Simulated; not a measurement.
# HgTe (Coloradoite): gaps at several levels of theory, part 2 of 3

Aim: the band edges of HgTe (Coloradoite) at several levels of theory, all at one geometry, and what each level costs.

DFT PBEsol, scalar-relativistic, plane waves, PAW. Steps at another level of theory say so in their titles or inputs.

### Step 4. Levels with PBE0

Input file input.yaml:

```yaml
crystal:
  lattice:
    - [0.0, 3.2547153856, 3.2547153856]
    - [3.2547153856, 0.0, 3.2547153856]
    - [3.2547153856, 3.2547153856, 0.0]
  atoms:
    - { symbol: Hg, position: [0.0, 0.0, 0.0] }
    - { symbol: Te, position: [0.25, 0.25, 0.25] }
basis:
  ecutwfc: 420
kpoints:
  mp_grid: { grid: [4, 4, 4] }
  band_path:
    path:
      - [0.0, 0.0, 0.0]
      - [-0.5, -0.5, 0.0]
      - [-0.375, -0.375, 0.25]
      - [-0.375, 0.0, 0.375]
      - [0.0, 0.0, 0.5]
      - [-0.5, -0.25, 0.25]
    npoints: 1
hamiltonian:
  xc: pbe0
scf:
  occupations: { method: gaussian, width: 0.1 }
  n_extra_bands: 4
output:
  eigenvalues: true
```

On the command line:

```bash
dft run input.yaml --threads 2 --pin off --max-ram 5120MiB --backend cpu --events-out ev --progress --plain --runs-dir out
```

Log:

```text
Warning: RAYON_NUM_THREADS=2 ignored (pool sized by the plan → 2); use --threads N
scf.n_extra_bands = 4 over 18 filled bands (N_el = 36.0): the run solves 22 bands
Engine: dft, x86_64-unknown-linux-gnu
Pseudopotentials: kind: paw
Pseudopotential: Hg, paw, valence charge 20, recommended cutoff 420 eV (normal), Hg.paw
Pseudopotential: Te, paw, valence charge 16, recommended cutoff 420 eV (normal), Te.paw
Functional definition: PBE0
  parameter a = 0.25
  parameter kappa = 0.804
  parameter beta = 0.06672455060314922
  exchange = (1 - a)*pbe_x(kappa = kappa, mu = beta*pi^2/3) + a*exact_x
  correlation = pbe_c(beta = beta)
Crystal: 2 atoms, lattice volume = 68.956 Å³
Basis set: ecut = 420 eV, 1363 PW (Γ)
Bands: 22, of which v1, the nominal top of the filled ones, is band 18 counted from 1 (17 counted from 0)
Symmetry: 24 space group operations
Space group: F-43m (ITA 216), of the structure as read, at distance tolerance 4.1e-5 Å
k-points: 8 of 64 (time reversal used)
Non-local potential: Hg, projectors of the file, l = 0: 3, l = 1: 2, l = 2: 2, l = 3: 1
Non-local potential: Te, projectors of the file, l = 0: 2, l = 1: 2, l = 2: 2, l = 3: 2
PAW form: soft (Blöchl's): semilocal exchange-correlation on the pseudo side does not see the compensation charge
PAW frozen core: Hg, regenerated for the run's functional, and the local potential with it (the file was generated under x = pbe(κ = 0.804, μ = 0.2195149727645171), c = pbe(β = 0.06672455060314922))
PAW frozen core: Te, regenerated for the run's functional, and the local potential with it (the file was generated under x = pbe(κ = 0.804, μ = 0.2195149727645171), c = pbe(β = 0.06672455060314922))
PAW one-centre angular grid: Hg, 590 points (default); XC on 64 Gauss nodes
PAW one-centre angular grid: Te, 590 points (default); XC on 64 Gauss nodes
Initial density: superposition of atomic densities (neutral atoms: chi_scale 0, normalization atom), corrected by the library's trained network
Initial wavefunctions: pseudopotential atomic-orbital guess
Functional: x = pbe(κ = 0.804, μ = 0.2195149727645171), c = pbe(β = 0.06672455060314922), warm-up for x = 0.75 pbe(κ = 0.804, μ = 0.2195149727645171) + 0.25 exact, c = pbe(β = 0.06672455060314922)
SCF iter   1: F=—  HF=-20793.627970 eV  |F-HF|=—  |Δ(HF+E_count)|=         —  Δρ=2.04e-3  dr2=2.15e-3  ethr=1.77e-3  ⟨swp⟩=8.0  Hψ=744  notcnv=0
preconditioner: auto → none  [insulator: Δε(μ)=0.694 eV  Ē_g=10.451 eV  σ=0.100 eV  W_gap=0.67  n_scr=14 (ndim 8)  ℏωp=19.0 eV  f_vac=0.187  D(μ)=0.48/eV (n_scr^D=0)]
iter 2 solved again at ethr=5.86e-7 eV; its pass at ethr=5.96e-6 eV (dr2=2.11e-4 eV) is discarded
SCF iter   2: F=—  HF=-20793.627942 eV  |F-HF|=—  |Δ(HF+E_count)|=   2.81e-5  Δρ=4.65e-4  dr2=2.11e-4  ethr=5.86e-7  ⟨swp⟩=2.0  Hψ=774  notcnv=0
SCF iter   3: F=—  HF=-20793.627972 eV  |F-HF|=—  |Δ(HF+E_count)|=   3.04e-5  Δρ=2.32e-4  dr2=1.30e-5  ethr=5.86e-7  ⟨swp⟩=3.1  Hψ=387  notcnv=0
SCF iter   4: F=—  HF=-20793.628033 eV  |F-HF|=—  |Δ(HF+E_count)|=   6.08e-5  Δρ=8.24e-5  dr2=1.76e-6  ethr=3.62e-8  ⟨swp⟩=3.1  Hψ=400  notcnv=0
SCF iter   5: F=—  HF=-20793.628049 eV  |F-HF|=—  |Δ(HF+E_count)|=   1.61e-5  Δρ=1.19e-5  dr2=6.66e-8  ethr=4.88e-9  ⟨swp⟩=3.8  Hψ=400  notcnv=0
SCF iter   6: F=—  HF=-20793.628050 eV  |F-HF|=—  |Δ(HF+E_count)|=   8.78e-7  Δρ=2.07e-6  dr2=2.60e-9  ethr=1.85e-10  ⟨swp⟩=4.1  Hψ=437  notcnv=0
SCF iter   7: F=-20793.628050 eV  HF=-20793.628050 eV  |F-HF|=2.87e-10  |Δ(HF+E_count)|=   2.04e-8  Δρ=3.09e-7  dr2=7.04e-11  ethr=7.22e-12  ⟨swp⟩=4.0  Hψ=441  notcnv=0
SCF 1 converged in 7 iterations: F = -20793.628050 eV  dr2 = 7.04e-11
Initial density: handed on by an earlier stage of this run
Initial wavefunctions: those handed on with the density
Functional: x = 0.75 pbe(κ = 0.804, μ = 0.2195149727645171) + 0.25 exact, c = pbe(β = 0.06672455060314922)
Frozen-core exchange: fock
iter 1 solved again at ethr=4.14e-5 eV; its pass at ethr=1.00e-1 eV (dr2=1.49e-2 eV) is discarded
SCF iter   1: F=—  HF=-20797.703399 eV  |F-HF|=—  |Δ(HF+E_count)|=         —  Δρ=6.32e-3  dr2=1.65e-2  ethr=4.14e-5  ⟨swp⟩=4.6  Hψ=886  notcnv=0
preconditioner: auto → none  [insulator: Δε(μ)=1.812 eV  Ē_g=12.850 eV  σ=0.100 eV  W_gap=0.67  n_scr=14 (ndim 8)  ℏωp=19.0 eV  f_vac=0.187  D(μ)=0.48/eV (n_scr^D=0)]
SCF iter   2: F=—  HF=-20797.698495 eV  |F-HF|=—  |Δ(HF+E_count)|=   4.90e-3  Δρ=2.74e-3  dr2=3.57e-3  ethr=4.06e-5  ⟨swp⟩=3.0  Hψ=389  notcnv=0
SCF iter   3: F=—  HF=-20797.698147 eV  |F-HF|=—  |Δ(HF+E_count)|=   3.49e-4  Δρ=1.23e-3  dr2=2.05e-3  ethr=4.80e-6  ⟨swp⟩=3.0  Hψ=362  notcnv=0
SCF iter   4: F=—  HF=-20797.698090 eV  |F-HF|=—  |Δ(HF+E_count)|=   5.67e-5  Δρ=1.02e-4  dr2=1.79e-3  ethr=7.64e-7  ⟨swp⟩=2.0  Hψ=321  notcnv=0
SCF iter   5: F=—  HF=-20797.710549 eV  |F-HF|=—  |Δ(HF+E_count)|=   1.25e-2  Δρ=8.91e-4  dr2=4.42e-4  ethr=1.17e-8  ⟨swp⟩=5.1  Hψ=743  notcnv=0
SCF iter   6: F=—  HF=-20797.710426 eV  |F-HF|=—  |Δ(HF+E_count)|=   1.22e-4  Δρ=1.09e-4  dr2=8.33e-5  ethr=1.17e-8  ⟨swp⟩=4.0  Hψ=541  notcnv=0
SCF iter   7: F=—  HF=-20797.710425 eV  |F-HF|=—  |Δ(HF+E_count)|=   1.03e-6  Δρ=1.77e-5  dr2=8.03e-5  ethr=7.45e-9  ⟨swp⟩=3.0  Hψ=394  notcnv=0
SCF iter   8: F=—  HF=-20797.710845 eV  |F-HF|=—  |Δ(HF+E_count)|=   4.19e-4  Δρ=1.77e-4  dr2=3.05e-5  ethr=1.91e-10  ⟨swp⟩=5.5  Hψ=763  notcnv=0
SCF iter   9: F=-20797.710837 eV  HF=-20797.710837 eV  |F-HF|=7.64e-10  |Δ(HF+E_count)|=   7.04e-6  Δρ=2.12e-6  dr2=9.64e-6  ethr=1.91e-10  ⟨swp⟩=5.0  Hψ=594  notcnv=0
SCF 2 stopped early in 9 iterations: F = -20797.710837 eV  dr2 = 9.64e-6
hybrid outer 1: dexx = +1.555e-2 eV, tail = 1.10e-4 eV
Frozen-core exchange: fock
SCF iter   1: F=—  HF=-20797.710953 eV  |F-HF|=—  |Δ(HF+E_count)|=         —  Δρ=8.83e-5  dr2=1.51e-5  ethr=1.52e-6  ⟨swp⟩=3.2  Hψ=365  notcnv=0
preconditioner: auto → none  [insulator: Δε(μ)=1.889 eV  Ē_g=12.798 eV  σ=0.100 eV  W_gap=0.69  n_scr=14 (ndim 8)  ℏωp=19.0 eV  f_vac=0.187  D(μ)=0.52/eV (n_scr^D=0)]
iter 2 solved again at ethr=2.18e-10 eV; its pass at ethr=9.58e-9 eV (dr2=7.86e-8 eV) is discarded
SCF iter   2: F=—  HF=-20797.710953 eV  |F-HF|=—  |Δ(HF+E_count)|=   6.69e-7  Δρ=1.39e-5  dr2=1.06e-5  ethr=2.18e-10  ⟨swp⟩=2.9  Hψ=785  notcnv=0
SCF iter   3: F=—  HF=-20797.711043 eV  |F-HF|=—  |Δ(HF+E_count)|=   9.00e-5  Δρ=2.82e-5  dr2=1.49e-5  ethr=2.18e-10  ⟨swp⟩=4.0  Hψ=551  notcnv=0
SCF iter   4: F=—  HF=-20797.711042 eV  |F-HF|=—  |Δ(HF+E_count)|=   3.02e-7  Δρ=4.17e-6  dr2=1.31e-5  ethr=2.18e-10  ⟨swp⟩=4.0  Hψ=447  notcnv=0
SCF iter   5: F=—  HF=-20797.711065 eV  |F-HF|=—  |Δ(HF+E_count)|=   2.23e-5  Δρ=3.74e-5  dr2=4.23e-5  ethr=1.98e-11  ⟨swp⟩=4.0  Hψ=539  notcnv=0
SCF iter   6: F=—  HF=-20797.711128 eV  |F-HF|=—  |Δ(HF+E_count)|=   6.36e-5  Δρ=7.44e-5  dr2=2.16e-4  ethr=1.98e-11  ⟨swp⟩=5.0  Hψ=613  notcnv=0
SCF iter   7: F=—  HF=-20797.711432 eV  |F-HF|=—  |Δ(HF+E_count)|=   3.04e-4  Δρ=1.98e-4  dr2=1.57e-3  ethr=1.98e-11  ⟨swp⟩=5.1  Hψ=682  notcnv=0
SCF iter   8: F=—  HF=-20797.713265 eV  |F-HF|=—  |Δ(HF+E_count)|=   1.83e-3  Δρ=5.22e-4  dr2=2.68e-3  ethr=1.98e-11  ⟨swp⟩=5.0  Hψ=713  notcnv=0
SCF iter   9: F=—  HF=-20797.716366 eV  |F-HF|=—  |Δ(HF+E_count)|=   3.10e-3  Δρ=6.53e-4  dr2=3.93e-4  ethr=1.98e-11  ⟨swp⟩=5.4  Hψ=752  notcnv=0
SCF iter  10: F=—  HF=-20797.716343 eV  |F-HF|=—  |Δ(HF+E_count)|=   2.34e-5  Δρ=6.22e-4  dr2=3.29e-4  ethr=1.98e-11  ⟨swp⟩=5.1  Hψ=675  notcnv=0
SCF iter  11: F=—  HF=-20797.716299 eV  |F-HF|=—  |Δ(HF+E_count)|=   4.40e-5  Δρ=5.41e-4  dr2=2.08e-4  ethr=1.98e-11  ⟨swp⟩=5.2  Hψ=694  notcnv=0
SCF iter  12: F=—  HF=-20797.716262 eV  |F-HF|=—  |Δ(HF+E_count)|=   3.73e-5  Δρ=3.31e-4  dr2=6.99e-5  ethr=1.98e-11  ⟨swp⟩=5.9  Hψ=768  notcnv=0
SCF iter  13: F=-20797.716240 eV  HF=-20797.716241 eV  |F-HF|=1.06e-6  |Δ(HF+E_count)|=   2.09e-5  Δρ=4.22e-5  dr2=7.33e-6  ethr=1.98e-11  ⟨swp⟩=5.4  Hψ=757  notcnv=0
SCF 3 stopped early in 13 iterations: F = -20797.716240 eV  dr2 = 7.33e-6
hybrid outer 2: dexx = +1.050e-2 eV, tail = 1.98e-2 eV, Δε = 3.75e-1 eV (about 2.63e-2 eV left of the loop's levels)
Frozen-core exchange: fock
SCF iter   1: F=—  HF=-20797.716370 eV  |F-HF|=—  |Δ(HF+E_count)|=         —  Δρ=2.37e-5  dr2=4.53e-7  ethr=2.40e-7  ⟨swp⟩=2.9  Hψ=363  notcnv=0
preconditioner: auto → none  [insulator: Δε(μ)=0.598 eV  Ē_g=12.803 eV  σ=0.100 eV  W_gap=1.00  n_scr=14 (ndim 8)  ℏωp=19.0 eV  f_vac=0.188  D(μ)=0.00/eV (n_scr^D=0)]
iter 2 solved again at ethr=3.54e-11 eV; its pass at ethr=1.00e-9 eV (dr2=1.27e-8 eV) is discarded
SCF iter   2: F=—  HF=-20797.716370 eV  |F-HF|=—  |Δ(HF+E_count)|=   7.58e-9  Δρ=5.30e-6  dr2=9.48e-8  ethr=3.54e-11  ⟨swp⟩=3.2  Hψ=771  notcnv=0
SCF iter   3: F=—  HF=-20797.716371 eV  |F-HF|=—  |Δ(HF+E_count)|=   5.83e-7  Δρ=5.08e-6  dr2=2.31e-8  ethr=3.54e-11  ⟨swp⟩=4.0  Hψ=492  notcnv=0
SCF iter   4: F=-20797.716371 eV  HF=-20797.716371 eV  |F-HF|=3.60e-10  |Δ(HF+E_count)|=   7.39e-9  Δρ=6.02e-7  dr2=2.38e-9  ethr=3.54e-11  ⟨swp⟩=3.1  Hψ=393  notcnv=0
SCF 4 converged in 4 iterations: F = -20797.716371 eV  dr2 = 2.38e-9
hybrid outer 3: dexx = +6.597e-7 eV, tail = 1.96e-5 eV, Δε = 1.94e-2 eV (about 1.44e-3 eV left of the loop's levels)
Frozen-core exchange: fock
SCF iter   1: F=—  HF=-20797.716371 eV  |F-HF|=—  |Δ(HF+E_count)|=         —  Δρ=9.52e-7  dr2=7.97e-10  ethr=2.78e-9  ⟨swp⟩=2.8  Hψ=361  notcnv=0
preconditioner: auto → none  [insulator: Δε(μ)=0.600 eV  Ē_g=12.803 eV  σ=0.100 eV  W_gap=1.00  n_scr=14 (ndim 8)  ℏωp=19.0 eV  f_vac=0.188  D(μ)=0.00/eV (n_scr^D=0)]
iter 2 solved again at ethr=1.00e-12 eV; its pass at ethr=2.02e-12 eV (dr2=3.50e-11 eV) is discarded
SCF iter   2: F=-20797.716371 eV  HF=-20797.716371 eV  |F-HF|=0.00e0  |Δ(HF+E_count)|=  1.56e-10  Δρ=3.14e-7  dr2=1.03e-10  ethr=1.00e-12  ⟨swp⟩=2.0  Hψ=689  notcnv=0
SCF 5 converged in 2 iterations: F = -20797.716371 eV  dr2 = 1.03e-10
hybrid outer 4: dexx = +4.106e-10 eV, tail = 3.50e-10 eV, Δε = 3.10e-5 eV (about 1.85e-5 eV left of the loop's levels)
NSCF: frozen V_eff on 6 k-points
hybrid SCF converged: 4 outer / 28 inner (+7 warm-up), last move |dexx| = 4.11e-10 eV, tail = 3.50e-10 eV
Stability not checked: this state was not tested for a lower state beside it, because the functional holds exact exchange (a hybrid, or Hartree-Fock), whose exchange loop this test does not read (fock_operator; see scf.lower_state_search)
Free energy (F): -20797.716371 eV
Frozen-core exchange: fock
Harris-Foulkes:  -20797.716371 eV  (|F-HF|=0.00e0)
Internal energy: -20797.716370 eV  (E = F + TS)
E sigma→0 (E₀):  -20797.716371 eV
Entropy (-TS):   -0.000000 eV (-0.000 meV/atom)
Fermi energy:    7.958188 eV
--- Per-component energies (eV) ---
  E_band       = -878.048746
  E_kinetic    = 783.350353
  E_local      = -4851.315984  (includes V_loc(G=0)·N_el)
  E_nonlocal   = -236.133765
  E_hartree    = 2358.124520
  E_xc         = -265.151150
  E_vxc        = -281.908707  (∫ρ·V_xc dr)
  E_exx        = -137.921106  (= α·E_x^exact, valence–valence)
  E_paw        = -14552.317150  (= ΣΔE_a)
  E_vpaw       = -732.448357  (= ΣTr[D̂ρ^β])
  E_aug_tail   = 0.000758  (compensation charges beyond the density's cutoff)
  E_ewald      = -3894.337043
  E_core_change = -2.015804  (= ΣΔE_core)
  E_smearing   = -0.000000  (= −TS)
  E_closure    = 0.000000  (closes the sum)
  Σ components = -20797.716371   (vs F -20797.716371, Δ=0.00e0)
--- Band table (eV; the first three rows and the last of 8) ---
  k-point 0: bands = ["-112.0471", "-59.2561", "-59.2561", "-59.2561", "-31.3781", "-31.3781", "-31.3781", "-31.3683", "-31.3683", "-5.3112", "-0.8145", "-0.8145", "-0.8145", "-0.3043", "-0.3043", "7.6497", "7.6497", "7.6497", "8.2492", "13.3528", "13.3528", "13.3528"]
  k-point 1: bands = ["-112.0471", "-59.2561", "-59.2561", "-59.2557", "-31.3782", "-31.3781", "-31.3781", "-31.3682", "-31.3682", "-5.0234", "-0.7470", "-0.7470", "-0.6113", "-0.3061", "-0.3061", "4.1255", "7.0803", "7.0803", "9.8574", "14.0247", "14.0247", "14.0325"]
  k-point 2: bands = ["-112.0471", "-59.2560", "-59.2560", "-59.2554", "-31.3782", "-31.3780", "-31.3780", "-31.3681", "-31.3681", "-4.7091", "-0.6940", "-0.6940", "-0.2875", "-0.2875", "0.0564", "1.8246", "6.6031", "6.6031", "9.7089", "14.1869", "14.1869", "16.0007"]
  k-point 7: bands = ["-112.0471", "-59.2560", "-59.2557", "-59.2553", "-31.3784", "-31.3782", "-31.3778", "-31.3680", "-31.3680", "-4.5063", "-0.5857", "-0.5612", "-0.3577", "-0.3267", "0.3744", "1.8021", "4.8682", "4.9224", "12.2956", "13.6801", "14.4869", "15.2966"]
```

Wall time 55 s (2 threads of Intel Xeon at 2.70GHz, shared host); peak memory 1 GiB.

Levels at named points, in eV from the top of the last band filled by count:

| point | band 16 | band 17 | band 18 | band 19 | band 20 | band 21 |
| --- | --- | --- | --- | --- | --- | --- |
| Γ | 0.00 | 0.00 | 0.00 | 0.60 | 5.70 | 5.70 |
| X | -5.81 | -2.41 | -2.41 | 3.27 | 3.81 | 9.84 |
| U | -5.80 | -3.10 | -2.00 | 3.65 | 5.49 | 8.59 |
| K | -5.80 | -3.10 | -2.00 | 3.65 | 5.49 | 8.59 |
| L | -5.83 | -1.05 | -1.05 | 2.06 | 6.54 | 6.54 |
| W | -5.85 | -2.78 | -2.73 | 4.65 | 6.03 | 6.84 |

(Part 2 of 3 ends here.)
